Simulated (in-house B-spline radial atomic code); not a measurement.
# Cf³⁺: a fraction of an electron removed from 5f, part 2 of 2

How does the BHandHLYP energy of Cf³⁺ change when part of an electron is removed from 5f?

Calculated with an in-house B-spline radial atomic code; scalar-relativistic (X2C) BHandHLYP, spin-polarised. How does the BHandHLYP energy of Cf³⁺ change when part of an electron is removed from 5f?

**9. 0.87 electron removed from 5f**

The run's settings:

```ini
Z = 98
electrons = 94.13
configuration = [Rn] 5f8.13
hamiltonian = x2c
method = bhandhlyp
spin_polarised = True
nucleus = fermi
rms_radius = 5.843482606682491
mass_number = 251
atomic_mass = 251.079587171
speed_of_light = 137.035999084
```

Results of the run:

```text
{
  "status": "converged",
  "scf [iteration, energy, orbital gradient]": [
    [1, -32926.1350638, 1.87],
    [2, -32942.3087117, 0.723],
    [3, -32951.7048568, 0.198],
    [4, -32952.3285698, 0.0618],
    [5, -32952.3901478, 0.0209],
    [6, -32952.399657, 0.00556],
    [7, -32952.4002188, 0.00186],
    [8, -32952.4003359, 0.000283],
    [9, -32952.4003378, 1.79e-05],
    [10, -32952.4003378, 1.19e-06],
    [11, -32952.4003378, 1.91e-07]
  ],
  "energy [hartree]": {"total": -32952.4003378, "kinetic": 41888.6986178, "nuclear": -86374.8236093, "coulomb": 12079.566856, "exact_exchange": -268.666249387, "xc": -277.17595295},
  "orbitals [hartree, bohr; first row names the columns]": [
    ["name", "occ", "eps", "<r>"],
    ["1s up", 1.0, -4974.7326, 0.011412],
    ["1s down", 1.0, -4974.7327, 0.011412],
    ["2s up", 1.0, -957.79217, 0.05087],
    ["2s down", 1.0, -957.79089, 0.05087],
    ["2p up", 3.0, -785.31991, 0.048398],
    ["2p down", 3.0, -785.31857, 0.048398],
    ["3s up", 1.0, -249.65168, 0.13349],
    ["3s down", 1.0, -249.60665, 0.13348],
    ["3p up", 3.0, -202.01511, 0.13858],
    ["3p down", 3.0, -201.96423, 0.13857],
    ["3d up", 5.0, -161.1097, 0.12777],
    ["3d down", 5.0, -161.05863, 0.12775],
    ["4s up", 1.0, -68.029548, 0.28864],
    ["4s down", 1.0, -68.002205, 0.28867],
    ["4p up", 3.0, -52.304289, 0.31173],
    ["4p down", 3.0, -52.280625, 0.31173],
    ["4d up", 5.0, -36.773034, 0.32425],
    ["4d down", 5.0, -36.74537, 0.32416],
    ["5s up", 1.0, -17.155734, 0.59274],
    ["5s down", 1.0, -17.006127, 0.5907],
    ["5p up", 3.0, -12.092525, 0.66568],
    ["5p down", 3.0, -11.891992, 0.66292],
    ["4f up", 7.0, -21.350624, 0.31546],
    ["4f down", 7.0, -21.289577, 0.31562],
    ["5d up", 5.0, -6.7854985, 0.77379],
    ["5d down", 5.0, -6.5038969, 0.77049],
    ["6s up", 1.0, -3.8880733, 1.2783],
    ["6s down", 1.0, -3.7368858, 1.2935],
    ["6p up", 3.0, -2.5387511, 1.5389],
    ["6p down", 3.0, -2.4325249, 1.5687],
    ["5f up", 7.0, -1.9550376, 1.0697],
    ["5f down", 1.13, -1.4534396, 1.1369]
  ],
  "sum_r [bohr^k]": {"-1": 935.637, "1": 46.45599, "2": 45.76036},
  "energy_minus_base [hartree]": 1.07000589
}
```

Wall time 0.41 s (1 thread, shared host).

**10. 0.98 electron removed from 5f**

Changes to the settings of step 9:

```diff
@@ -1,4 +1,4 @@
 Z = 98
-electrons = 94.13
-configuration = [Rn] 5f8.13
+electrons = 94.02
+configuration = [Rn] 5f8.02
 hamiltonian = x2c
```

Results of the run:

```text
{
  "status": "converged",
  "scf [iteration, energy, orbital gradient]": [
    [1, -32926.1270424, 1.87],
    [2, -32942.3778119, 0.717],
    [3, -32951.5567166, 0.197],
    [4, -32952.1671899, 0.0624],
    [5, -32952.227402, 0.0203],
    [6, -32952.2366135, 0.00547],
    [7, -32952.2371601, 0.00178],
    [8, -32952.2372646, 0.000268],
    [9, -32952.2372662, 1.63e-05],
    [10, -32952.2372662, 1.11e-06],
    [11, -32952.2372662, 1.73e-07]
  ],
  "energy [hartree]": {"total": -32952.2372662, "kinetic": 41888.6104909, "nuclear": -86367.8359699, "coulomb": 12072.7762833, "exact_exchange": -268.651595015, "xc": -277.136475558},
  "orbitals [hartree, bohr; first row names the columns]": [
    ["name", "occ", "eps", "<r>"],
    ["1s up", 1.0, -4974.8044, 0.011412],
    ["1s down", 1.0, -4974.8046, 0.011412],
    ["2s up", 1.0, -957.86542, 0.05087],
    ["2s down", 1.0, -957.86411, 0.05087],
    ["2p up", 3.0, -785.39309, 0.048398],
    ["2p down", 3.0, -785.39172, 0.048398],
    ["3s up", 1.0, -249.72679, 0.13349],
    ["3s down", 1.0, -249.68074, 0.13348],
    ["3p up", 3.0, -202.09027, 0.13858],
    ["3p down", 3.0, -202.03822, 0.13857],
    ["3d up", 5.0, -161.18477, 0.12777],
    ["3d down", 5.0, -161.13253, 0.12775],
    ["4s up", 1.0, -68.104213, 0.28864],
    ["4s down", 1.0, -68.076248, 0.28867],
    ["4p up", 3.0, -52.378823, 0.31173],
    ["4p down", 3.0, -52.354618, 0.31173],
    ["4d up", 5.0, -36.847546, 0.32425],
    ["4d down", 5.0, -36.819246, 0.32415],
    ["5s up", 1.0, -17.230955, 0.59272],
    ["5s down", 1.0, -17.077981, 0.59064],
    ["5p up", 3.0, -12.167481, 0.66561],
    ["5p down", 3.0, -11.962516, 0.66281],
    ["4f up", 7.0, -21.425534, 0.31546],
    ["4f down", 7.0, -21.363094, 0.31562],
    ["5d up", 5.0, -6.8595062, 0.77352],
    ["5d down", 5.0, -6.5718742, 0.77018],
    ["6s up", 1.0, -3.9532619, 1.2762],
    ["6s down", 1.0, -3.7991421, 1.2916],
    ["6p up", 3.0, -2.5983237, 1.5342],
    ["6p down", 3.0, -2.4899041, 1.564],
    ["5f up", 7.0, -2.0242158, 1.0658],
    ["5f down", 1.02, -1.5115765, 1.132]
  ],
  "sum_r [bohr^k]": {"-1": 935.5658, "1": 46.2632, "2": 45.37017},
  "energy_minus_base [hartree]": 1.23307744
}
```

Run time: 0.42 s. Hardware: 1 thread, shared host.

**11. 1 electron removed from 5f**

Changes to the settings of step 10:

```diff
@@ -1,4 +1,4 @@
 Z = 98
-electrons = 94.02
-configuration = [Rn] 5f8.02
+electrons = 94.0
+configuration = [Rn] 5f8
 hamiltonian = x2c
```

Results of the run:

```text
{
  "status": "converged",
  "scf [iteration, energy, orbital gradient]": [
    [1, -32926.1245667, 1.87],
    [2, -32942.3892525, 0.716],
    [3, -32951.529062, 0.197],
    [4, -32952.1371524, 0.0625],
    [5, -32952.1971227, 0.0202],
    [6, -32952.2062812, 0.00545],
    [7, -32952.2068249, 0.00176],
    [8, -32952.2069272, 0.000265],
    [9, -32952.2069288, 1.6e-05],
    [10, -32952.2069288, 1.1e-06],
    [11, -32952.2069288, 1.69e-07]
  ],
  "energy [hartree]": {"total": -32952.2069288, "kinetic": 41888.5938956, "nuclear": -86366.5584967, "coulomb": 12071.5358999, "exact_exchange": -268.648972886, "xc": -277.129254773},
  "orbitals [hartree, bohr; first row names the columns]": [
    ["name", "occ", "eps", "<r>"],
    ["1s up", 1.0, -4974.8175, 0.011412],
    ["1s down", 1.0, -4974.8177, 0.011412],
    ["2s up", 1.0, -957.87882, 0.05087],
    ["2s down", 1.0, -957.8775, 0.05087],
    ["2p up", 3.0, -785.40647, 0.048398],
    ["2p down", 3.0, -785.40509, 0.048398],
    ["3s up", 1.0, -249.74053, 0.13349],
    ["3s down", 1.0, -249.69428, 0.13348],
    ["3p up", 3.0, -202.10401, 0.13858],
    ["3p down", 3.0, -202.05175, 0.13857],
    ["3d up", 5.0, -161.1985, 0.12777],
    ["3d down", 5.0, -161.14604, 0.12775],
    ["4s up", 1.0, -68.117864, 0.28864],
    ["4s down", 1.0, -68.089785, 0.28867],
    ["4p up", 3.0, -52.392449, 0.31173],
    ["4p down", 3.0, -52.368146, 0.31173],
    ["4d up", 5.0, -36.861168, 0.32425],
    ["4d down", 5.0, -36.832751, 0.32415],
    ["5s up", 1.0, -17.244703, 0.59272],
    ["5s down", 1.0, -17.091112, 0.59063],
    ["5p up", 3.0, -12.181177, 0.6656],
    ["5p down", 3.0, -11.975403, 0.66278],
    ["4f up", 7.0, -21.439229, 0.31546],
    ["4f down", 7.0, -21.376534, 0.31562],
    ["5d up", 5.0, -6.8730265, 0.77347],
    ["5d down", 5.0, -6.5842939, 0.77012],
    ["6s up", 1.0, -3.9651601, 1.2758],
    ["6s down", 1.0, -3.8105066, 1.2913],
    ["6p up", 3.0, -2.6091963, 1.5334],
    ["6p down", 3.0, -2.5003774, 1.5632],
    ["5f up", 7.0, -2.0368524, 1.0651],
    ["5f down", 1.0, -1.5221995, 1.1311]
  ],
  "sum_r [bohr^k]": {"-1": 935.5528, "1": 46.22834, "2": 45.30002},
  "energy_minus_base [hartree]": 1.26341485
}
```

Wall time 0.41 s (1 thread, shared host).

**12. Energy against the fraction**

This closing draws on all 2 parts.

| fraction | energy change (eV) | less the straight line (eV) | level 5f down (eV) | sum of <r²> (bohr²) |
| --- | --- | --- | --- | --- |
| 0 | 0.0000 | 0.0000 | -27.537 | 49.151 |
| 0.2 | 5.7744 | -1.1014 | -30.216 | 48.317 |
| 0.25 | 7.3022 | -1.2927 | -30.894 | 48.114 |
| 0.47 | 14.4299 | -1.7284 | -33.913 | 47.247 |
| 0.5 | 15.4535 | -1.7361 | -34.329 | 47.131 |
| 0.62 | 19.6734 | -1.6417 | -36.005 | 46.676 |
| 0.7 | 22.5988 | -1.4666 | -37.132 | 46.379 |
| 0.87 | 29.1163 | -0.7936 | -39.550 | 45.760 |
| 0.98 | 33.5537 | -0.1379 | -41.132 | 45.370 |
| 1 | 34.3793 | 0.0000 | -41.421 | 45.300 |

What this shows: From fraction 0 to 1 the energy changes by 34.379 eV. It sags under the straight line by up to 1.74 eV (at 0.5); exact theory is straight between whole electron numbers, so this convex bend is an error (delocalisation) that favours fractional charges. Slater's transition state, the slope from the orbital energy at fraction 0.5 (Janak's theorem), gives 34.329 eV for the whole step. The tabulated ionisation energy is 37.7 ± 0.4 eV (semi-empirical; NIST Atomic Spectra Database), so the whole step is off by -3.32 eV, and minus the highest level at fraction 0 (27.537 eV) by -10.16 eV. Spin-orbit coupling is left out. Open shells are averaged (over orientations, and over spins where the run is restricted), while tables refer to the lowest levels. Here exact exchange is taken at spherical fractional occupations, which leaves self-interaction in open p, d and f shells; that spoils the energies somewhat, at whole numbers too.
